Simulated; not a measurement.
# C2H5O2Si radical: Born-Oppenheimer dynamics

What does C2H5O2Si radical do in its first 20 fs with a Langevin thermostat, with the temperature set to 300 K?

Computed with an electronic-structure code, Gaussian basis. Level: r2SCAN/6-31G* with D4 dispersion.

## (1) The geometry

The geometry comes from an earlier relaxation with PBE0-D4 in a triple-zeta def2 set; it is a stationary point, not always the lowest conformer.

SMILES `CC(=O)O[SiH2]`, 10 atoms, charge 0, spin multiplicity 2.

Atoms are counted from 1 here; the program's logs count them from 0.

Bond lengths: C1–C2 1.493 Å, C1–H6 1.092 Å, C1–H7 1.092 Å, C1–H8 1.087 Å, C2–O3 1.204 Å, C2–O4 1.343 Å, O4–Si5 1.697 Å, Si5–H9 1.486 Å, Si5–H10 1.488 Å. Angles: C2–C1–H6 109.6°, C2–C1–H7 109.5°, C2–C1–H8 110.0°, H6–C1–H7 107.2°, H6–C1–H8 110.2°, H7–C1–H8 110.3°, C1–C2–O3 125.6°, C1–C2–O4 112.9°, O3–C2–O4 121.4°, C2–O4–Si5 116.3°, O4–Si5–H9 110.0°, O4–Si5–H10 102.4°, H9–Si5–H10 111.3°.

## (2) Dynamics

Input file in.yaml:

```yaml
crystal:
  periodic: [false, false, false]
  atoms:
    - {symbol: C, position_ang: [-0.448055, -1.644832, 0.323501]}
    - {symbol: C, position_ang: [-0.312446, -0.312440, -0.337379]}
    - {symbol: O, position_ang: [-0.994317, 0.094389, -1.242338]}
    - {symbol: O, position_ang: [0.678390, 0.430255, 0.181748]}
    - {symbol: Si, position_ang: [0.876284, 1.982797, -0.473601]}
    - {symbol: H, position_ang: [-0.650860, -1.506537, 1.387389]}
    - {symbol: H, position_ang: [0.494482, -2.189915, 0.243478]}
    - {symbol: H, position_ang: [-1.251525, -2.209733, -0.141737]}
    - {symbol: H, position_ang: [-0.344471, 2.796237, -0.234013]}
    - {symbol: H, position_ang: [2.035819, 2.508681, 0.295853]}
basis:
  gaussian: {orbitals: "6-31G*"}
magnetization: {spin_polarized: true, initial_magnetization: 1}
hamiltonian: {xc: {name: r2SCAN}, dispersion: d4}
md: {timestep: 1 fs, n_steps: 20, ensemble: nvt_langevin, temperature: 300, initial_velocities: maxwell_boltzmann, friction: 0.01, seed: 686}
```

Launch:

```
> dft run in.yaml --threads 4 --pin off --events-out ev --progress --plain --max-ram 10444MiB
```

Log:

```text
Functional definition: r2SCAN
  name "r2SCAN"
  cite "Furness, Kaplan, Ning, Perdew & Sun, J. Phys. Chem. Lett. 11, 8208 (2020) doi:10.1021/acs.jpclett.0c02405"
  cite "Furness, Kaplan, Ning, Perdew & Sun, J. Phys. Chem. Lett. 11, 9248 (2020) doi:10.1021/acs.jpclett.0c03077"
  parent r2scan
  parameter k0 = 0.174
  parameter k1 = 0.065
  parameter a1 = 4.9479
  exchange = r2scan_x(k0 = k0, k1 = k1, a1 = a1)
  correlation = r2scan_c
1026 factors; their error is unknown
mean field evaluation 1: about -14115.7451 eV, gradient 4.3e1 eV
mean field evaluation 2: about -14088.2591 eV, gradient 8.3e1 eV
mean field evaluation 4: about -14122.2502 eV, gradient 7.3e0 eV
mean field evaluation 8: about -14122.5191 eV, gradient 2.3e-1 eV
mean field evaluation 16: about -14122.4369 eV, gradient 7.6e-4 eV
mean field -14122.43689060 eV, -518.9899831981 hartree, gradient 6.3e-5 eV, S^2 0.752297; 0 other end points of the search recorded, 0 dependent functions left out
the calculation of the forces begins
reference -14122.43690198 eV, -518.9899836163 hartree; 24, 23 occupied and 65, 66 virtual orbitals, 1026 factors
md step     0: t =     0.00 fs  T =   270.0 K  F+E_penalty+E_count = -14122.48713635 eV  E_kin = 0.349002 eV  (34 SCF iters)
these checks for a lower state are left out or cut short: starts, cluster_reference, orbital_swaps, neighbouring_geometries, increment
1026 factors; their error is unknown
mean field -14122.39553078 eV, -518.9884632528 hartree, gradient 2.1e-5 eV, S^2 0.752316; 0 other end points of the search recorded, 0 dependent functions left out
the calculation of the forces begins
reference -14122.39554217 eV, -518.9884636712 hartree; 24, 23 occupied and 65, 66 virtual orbitals, 1026 factors
md step     1: t =     1.00 fs  T =   267.0 K  F+E_penalty+E_count = -14122.44576869 eV  E_kin = 0.345062 eV  (36 SCF iters, 3 dispersion substeps)
these checks for a lower state are left out or cut short: starts, cluster_reference, orbital_swaps, neighbouring_geometries, increment
1026 factors; their error is unknown
mean field evaluation 32: about -14122.3338 eV, gradient 1.2e-4 eV
mean field -14122.33381517 eV, -518.9861952459 hartree, gradient 2.1e-5 eV, S^2 0.752336; 0 other end points of the search recorded, 0 dependent functions left out
the calculation of the forces begins
reference -14122.33382657 eV, -518.9861956648 hartree; 24, 23 occupied and 65, 66 virtual orbitals, 1026 factors
md step     2: t =     2.00 fs  T =   196.3 K  F+E_penalty+E_count = -14122.38403692 eV  E_kin = 0.253727 eV  (36 SCF iters, 3 dispersion substeps)
these checks for a lower state are left out or cut short: starts, cluster_reference, orbital_swaps, neighbouring_geometries, increment
1026 factors; their error is unknown
mean field -14122.32137094 eV, -518.9857379288 hartree, gradient 2.1e-5 eV, S^2 0.752355; 0 other end points of the search recorded, 0 dependent functions left out
the calculation of the forces begins
reference -14122.32138236 eV, -518.9857383487 hartree; 24, 23 occupied and 65, 66 virtual orbitals, 1026 factors
md step     3: t =     3.00 fs  T =   171.0 K  F+E_penalty+E_count = -14122.37156595 eV  E_kin = 0.221054 eV  (36 SCF iters, 3 dispersion substeps)
these checks for a lower state are left out or cut short: starts, cluster_reference, orbital_swaps, neighbouring_geometries, increment
1026 factors; their error is unknown
mean field -14122.34589202 eV, -518.9866390620 hartree, gradient 2.2e-5 eV, S^2 0.752370; 0 other end points of the search recorded, 0 dependent functions left out
the calculation of the forces begins
reference -14122.34590348 eV, -518.9866394830 hartree; 24, 23 occupied and 65, 66 virtual orbitals, 1026 factors
md step     4: t =     4.00 fs  T =   172.0 K  F+E_penalty+E_count = -14122.39604871 eV  E_kin = 0.222268 eV  (35 SCF iters, 3 dispersion substeps)
these checks for a lower state are left out or cut short: starts, cluster_reference, orbital_swaps, neighbouring_geometries, increment
1026 factors; their error is unknown
mean field -14122.35729027 eV, -518.9870579398 hartree, gradient 2.2e-5 eV, S^2 0.752381; 0 other end points of the search recorded, 0 dependent functions left out
the calculation of the forces begins
reference -14122.35730176 eV, -518.9870583620 hartree; 24, 23 occupied and 65, 66 virtual orbitals, 1026 factors
md step     5: t =     5.00 fs  T =   194.5 K  F+E_penalty+E_count = -14122.40740118 eV  E_kin = 0.251443 eV  (35 SCF iters, 3 dispersion substeps)
these checks for a lower state are left out or cut short: starts, cluster_reference, orbital_swaps, neighbouring_geometries, increment
1026 factors; their error is unknown
mean field -14122.33440785 eV, -518.9862170264 hartree, gradient 2.3e-5 eV, S^2 0.752389; 0 other end points of the search recorded, 0 dependent functions left out
the calculation of the forces begins
reference -14122.33441937 eV, -518.9862174496 hartree; 24, 23 occupied and 65, 66 virtual orbitals, 1026 factors
md step     6: t =     6.00 fs  T =   172.3 K  F+E_penalty+E_count = -14122.38447441 eV  E_kin = 0.222655 eV  (36 SCF iters, 3 dispersion substeps)
these checks for a lower state are left out or cut short: starts, cluster_reference, orbital_swaps, neighbouring_geometries, increment
1026 factors; their error is unknown
mean field evaluation 64: about -14122.3761 eV, gradient 9.2e-1 eV
mean field -14122.30140406 eV, -518.9850041594 hartree, gradient 2.4e-5 eV, S^2 0.752396; 0 other end points of the search recorded, 0 dependent functions left out
the calculation of the forces begins
reference -14122.30141559 eV, -518.9850045831 hartree; 24, 23 occupied and 65, 66 virtual orbitals, 1026 factors
md step     7: t =     7.00 fs  T =   151.7 K  F+E_penalty+E_count = -14122.35143056 eV  E_kin = 0.196121 eV  (35 SCF iters, 3 dispersion substeps)
these checks for a lower state are left out or cut short: starts, cluster_reference, orbital_swaps, neighbouring_geometries, increment
1026 factors; their error is unknown
mean field -14122.28819062 eV, -518.9845185747 hartree, gradient 2.5e-5 eV, S^2 0.752400; 0 other end points of the search recorded, 0 dependent functions left out
the calculation of the forces begins
reference -14122.28820215 eV, -518.9845189982 hartree; 24, 23 occupied and 65, 66 virtual orbitals, 1026 factors
md step     8: t =     8.00 fs  T =   151.6 K  F+E_penalty+E_count = -14122.33817893 eV  E_kin = 0.195976 eV  (37 SCF iters, 3 dispersion substeps)
these checks for a lower state are left out or cut short: starts, cluster_reference, orbital_swaps, neighbouring_geometries, increment
1026 factors; their error is unknown
mean field -14122.31418264 eV, -518.9854737636 hartree, gradient 2.5e-5 eV, S^2 0.752405; 0 other end points of the search recorded, 0 dependent functions left out
the calculation of the forces begins
reference -14122.31419415 eV, -518.9854741865 hartree; 24, 23 occupied and 65, 66 virtual orbitals, 1026 factors
md step     9: t =     9.00 fs  T =   169.5 K  F+E_penalty+E_count = -14122.36413878 eV  E_kin = 0.219132 eV  (36 SCF iters, 3 dispersion substeps)
these checks for a lower state are left out or cut short: starts, cluster_reference, orbital_swaps, neighbouring_geometries, increment
1026 factors; their error is unknown
mean field -14122.36030744 eV, -518.9871688187 hartree, gradient 2.6e-5 eV, S^2 0.752410; 0 other end points of the search recorded, 0 dependent functions left out
the calculation of the forces begins
reference -14122.36031891 eV, -518.9871692403 hartree; 24, 23 occupied and 65, 66 virtual orbitals, 1026 factors
md step    10: t =    10.00 fs  T =   218.6 K  F+E_penalty+E_count = -14122.41024563 eV  E_kin = 0.282589 eV  (35 SCF iters, 3 dispersion substeps)
these checks for a lower state are left out or cut short: starts, cluster_reference, orbital_swaps, neighbouring_geometries, increment
1026 factors; their error is unknown
mean field evaluation 96: about -14122.3762 eV, gradient 1.4e-3 eV
mean field -14122.37619254 eV, -518.9877525853 hartree, gradient 2.5e-5 eV, S^2 0.752414; 0 other end points of the search recorded, 0 dependent functions left out
the calculation of the forces begins
reference -14122.37620397 eV, -518.9877530053 hartree; 24, 23 occupied and 65, 66 virtual orbitals, 1026 factors
md step    11: t =    11.00 fs  T =   225.0 K  F+E_penalty+E_count = -14122.42612434 eV  E_kin = 0.290886 eV  (36 SCF iters, 3 dispersion substeps)
these checks for a lower state are left out or cut short: starts, cluster_reference, orbital_swaps, neighbouring_geometries, increment
1026 factors; their error is unknown
mean field -14122.34296938 eV, -518.9865316569 hartree, gradient 2.4e-5 eV, S^2 0.752416; 0 other end points of the search recorded, 0 dependent functions left out
the calculation of the forces begins
reference -14122.34298077 eV, -518.9865320754 hartree; 24, 23 occupied and 65, 66 virtual orbitals, 1026 factors
md step    12: t =    12.00 fs  T =   206.3 K  F+E_penalty+E_count = -14122.39289774 eV  E_kin = 0.266708 eV  (35 SCF iters, 3 dispersion substeps)
these checks for a lower state are left out or cut short: starts, cluster_reference, orbital_swaps, neighbouring_geometries, increment
1026 factors; their error is unknown
mean field -14122.30791862 eV, -518.9852435651 hartree, gradient 2.3e-5 eV, S^2 0.752411; 0 other end points of the search recorded, 0 dependent functions left out
the calculation of the forces begins
reference -14122.30792998 eV, -518.9852439825 hartree; 24, 23 occupied and 65, 66 virtual orbitals, 1026 factors
md step    13: t =    13.00 fs  T =   196.3 K  F+E_penalty+E_count = -14122.35784046 eV  E_kin = 0.253801 eV  (36 SCF iters, 3 dispersion substeps)
these checks for a lower state are left out or cut short: starts, cluster_reference, orbital_swaps, neighbouring_geometries, increment
1026 factors; their error is unknown
mean field -14122.31699656 eV, -518.9855771732 hartree, gradient 2.2e-5 eV, S^2 0.752403; 0 other end points of the search recorded, 0 dependent functions left out
the calculation of the forces begins
reference -14122.31700791 eV, -518.9855775904 hartree; 24, 23 occupied and 65, 66 virtual orbitals, 1026 factors
md step    14: t =    14.00 fs  T =   202.6 K  F+E_penalty+E_count = -14122.36690566 eV  E_kin = 0.261829 eV  (36 SCF iters, 3 dispersion substeps)
these checks for a lower state are left out or cut short: starts, cluster_reference, orbital_swaps, neighbouring_geometries, increment
1026 factors; their error is unknown
mean field -14122.34204313 eV, -518.9864976177 hartree, gradient 2.3e-5 eV, S^2 0.752392; 0 other end points of the search recorded, 0 dependent functions left out
the calculation of the forces begins
reference -14122.34205450 eV, -518.9864980355 hartree; 24, 23 occupied and 65, 66 virtual orbitals, 1026 factors
md step    15: t =    15.00 fs  T =   231.6 K  F+E_penalty+E_count = -14122.39193700 eV  E_kin = 0.299310 eV  (36 SCF iters, 3 dispersion substeps)
these checks for a lower state are left out or cut short: starts, cluster_reference, orbital_swaps, neighbouring_geometries, increment
1026 factors; their error is unknown
mean field evaluation 128: about -14122.4120 eV, gradient 1.0e-2 eV
mean field -14122.32928915 eV, -518.9860289177 hartree, gradient 2.4e-5 eV, S^2 0.752377; 0 other end points of the search recorded, 0 dependent functions left out
the calculation of the forces begins
reference -14122.32930055 eV, -518.9860293366 hartree; 24, 23 occupied and 65, 66 virtual orbitals, 1026 factors
md step    16: t =    16.00 fs  T =   215.9 K  F+E_penalty+E_count = -14122.37916970 eV  E_kin = 0.279010 eV  (36 SCF iters, 3 dispersion substeps)
these checks for a lower state are left out or cut short: starts, cluster_reference, orbital_swaps, neighbouring_geometries, increment
1026 factors; their error is unknown
mean field -14122.27945402 eV, -518.9841975104 hartree, gradient 2.4e-5 eV, S^2 0.752364; 0 other end points of the search recorded, 0 dependent functions left out
the calculation of the forces begins
reference -14122.27946545 eV, -518.9841979306 hartree; 24, 23 occupied and 65, 66 virtual orbitals, 1026 factors
md step    17: t =    17.00 fs  T =   181.7 K  F+E_penalty+E_count = -14122.32932212 eV  E_kin = 0.234896 eV  (36 SCF iters, 3 dispersion substeps)
these checks for a lower state are left out or cut short: starts, cluster_reference, orbital_swaps, neighbouring_geometries, increment
1026 factors; their error is unknown
mean field -14122.23151327 eV, -518.9824357205 hartree, gradient 2.4e-5 eV, S^2 0.752350; 0 other end points of the search recorded, 0 dependent functions left out
the calculation of the forces begins
reference -14122.23152473 eV, -518.9824361416 hartree; 24, 23 occupied and 65, 66 virtual orbitals, 1026 factors
md step    18: t =    18.00 fs  T =   158.9 K  F+E_penalty+E_count = -14122.28137307 eV  E_kin = 0.205394 eV  (36 SCF iters, 3 dispersion substeps)
these checks for a lower state are left out or cut short: starts, cluster_reference, orbital_swaps, neighbouring_geometries, increment
1026 factors; their error is unknown
mean field -14122.22313750 eV, -518.9821279164 hartree, gradient 2.4e-5 eV, S^2 0.752335; 0 other end points of the search recorded, 0 dependent functions left out
the calculation of the forces begins
reference -14122.22314895 eV, -518.9821283374 hartree; 24, 23 occupied and 65, 66 virtual orbitals, 1026 factors
1026 factors; their error is unknown
mean field evaluation 160: about -14122.0187 eV, gradient 7.8e0 eV
mean field -14122.22313750 eV, -518.9821279164 hartree, gradient 2.6e-5 eV, S^2 0.752335; 1 other end points of the search recorded, 0 dependent functions left out
the calculation of the forces begins
reference -14122.22314895 eV, -518.9821283374 hartree; 24, 23 occupied and 65, 66 virtual orbitals, 1026 factors
md step    19: t =    19.00 fs  T =   162.3 K  F+E_penalty+E_count = -14122.27298868 eV  E_kin = 0.209734 eV  (37 SCF iters, 3 dispersion substeps)
these checks for a lower state are left out or cut short: starts, cluster_reference, orbital_swaps, neighbouring_geometries, increment
1026 factors; their error is unknown
mean field -14122.26236858 eV, -518.9835696320 hartree, gradient 2.3e-5 eV, S^2 0.752319; 0 other end points of the search recorded, 0 dependent functions left out
the calculation of the forces begins
reference -14122.26238001 eV, -518.9835700520 hartree; 24, 23 occupied and 65, 66 virtual orbitals, 1026 factors
1026 factors; their error is unknown
mean field evaluation 192: about -14122.2249 eV, gradient 5.6e0 eV
mean field -14122.26236858 eV, -518.9835696320 hartree, gradient 2.6e-5 eV, S^2 0.752319; 1 other end points of the search recorded, 0 dependent functions left out
the calculation of the forces begins
reference -14122.26238001 eV, -518.9835700520 hartree; 24, 23 occupied and 65, 66 virtual orbitals, 1026 factors
md step    20: t =    20.00 fs  T =   186.6 K  F+E_penalty+E_count = -14122.31220919 eV  E_kin = 0.241204 eV  (37 SCF iters, 3 dispersion substeps)
Total energy: -14122.31222062 eV, -518.9854016609 hartree
Atom 0 at    -0.409110    -1.674816     0.383836 Å, force    -0.338287    -0.338987     0.219956 eV/Å
Atom 1 at    -0.362530    -0.337332    -0.311779 Å, force     0.868582     0.507771     0.260189 eV/Å
Atom 2 at    -1.015537     0.046152    -1.259984 Å, force     0.050446    -0.123030     0.296067 eV/Å
Atom 3 at     0.641329     0.453058     0.261062 Å, force    -0.757844    -0.071286    -0.809327 eV/Å
Atom 4 at     0.936444     1.969674    -0.540076 Å, force    -0.578062    -0.443771     0.088264 eV/Å
Atom 5 at    -0.200688    -1.477506     1.460982 Å, force    -0.643349    -0.308219    -0.463072 eV/Å
Atom 6 at     0.497518    -2.247085     0.078279 Å, force    -0.644947     0.090964    -0.181854 eV/Å
Atom 7 at    -1.384928    -2.241702     0.163537 Å, force     1.566529     0.818609     0.429601 eV/Å
Atom 8 at    -0.121238     2.994323    -0.264299 Å, force    -0.091625    -0.216503    -0.076144 eV/Å
Atom 9 at     2.152021     2.448186     0.112185 Å, force     0.568557     0.084451     0.236320 eV/Å
Dipole moment:     0.171705    -0.203334     0.235499 e Å
```

It took 63 s on 4 threads of Arm Neoverse V2, shared host; peak memory 0.26 GiB.

## (3) The trajectory

Step by step, with energies from the first frame:

```tsv
time (fs)	T (K)	potential (meV)	C1–H8 (Å)
0.0	270	0.0	1.087
1.0	267	41.4	1.054
2.0	196	103.1	1.036
3.0	171	115.6	1.042
4.0	172	91.1	1.066
5.0	195	79.7	1.100
6.0	172	102.7	1.134
7.0	152	135.7	1.156
8.0	152	149.0	1.163
9.0	170	123.0	1.149
10.0	219	76.9	1.118
11.0	225	61.0	1.080
12.0	206	94.2	1.047
13.0	196	129.3	1.033
14.0	203	120.2	1.041
15.0	232	95.2	1.069
16.0	216	108.0	1.106
17.0	182	157.8	1.137
18.0	159	205.8	1.158
19.0	162	214.1	1.162
20.0	187	174.9	1.150
```

Positions (Å) and forces (eV/Å) at 20.0 fs:

```xyz
10

C    -0.409   -1.675    0.384   -0.338   -0.339    0.220
C    -0.363   -0.337   -0.312    0.869    0.508    0.260
O    -1.016    0.046   -1.260    0.050   -0.123    0.296
O     0.641    0.453    0.261   -0.758   -0.071   -0.809
Si    0.936    1.970   -0.540   -0.578   -0.444    0.088
H    -0.201   -1.478    1.461   -0.643   -0.308   -0.463
H     0.498   -2.247    0.078   -0.645    0.091   -0.182
H    -1.385   -2.242    0.164    1.567    0.819    0.430
H    -0.121    2.994   -0.264   -0.092   -0.217   -0.076
H     2.152    2.448    0.112    0.569    0.084    0.236
```

## (4) Outcome

| quantity | value |
| --- | --- |
| length | 20 steps of 1.0 fs |
| temperature, first and last frame | 270, 187 K |
| temperature, second half | mean 199 K, from 159 to 232 K |
| swing of the potential | 214 meV |
| range of C1–H8 | 1.033 to 1.163 Å |

What this shows: From 270 K at the start the temperature swings between 152 and 270 K: with 10 atoms it has no steady value yet; starting near a minimum, about half of the kinetic energy flows into the potential. C1–H8 swings most, by 0.13 Å; no bond breaks. A run of 20 fs gives no averages.
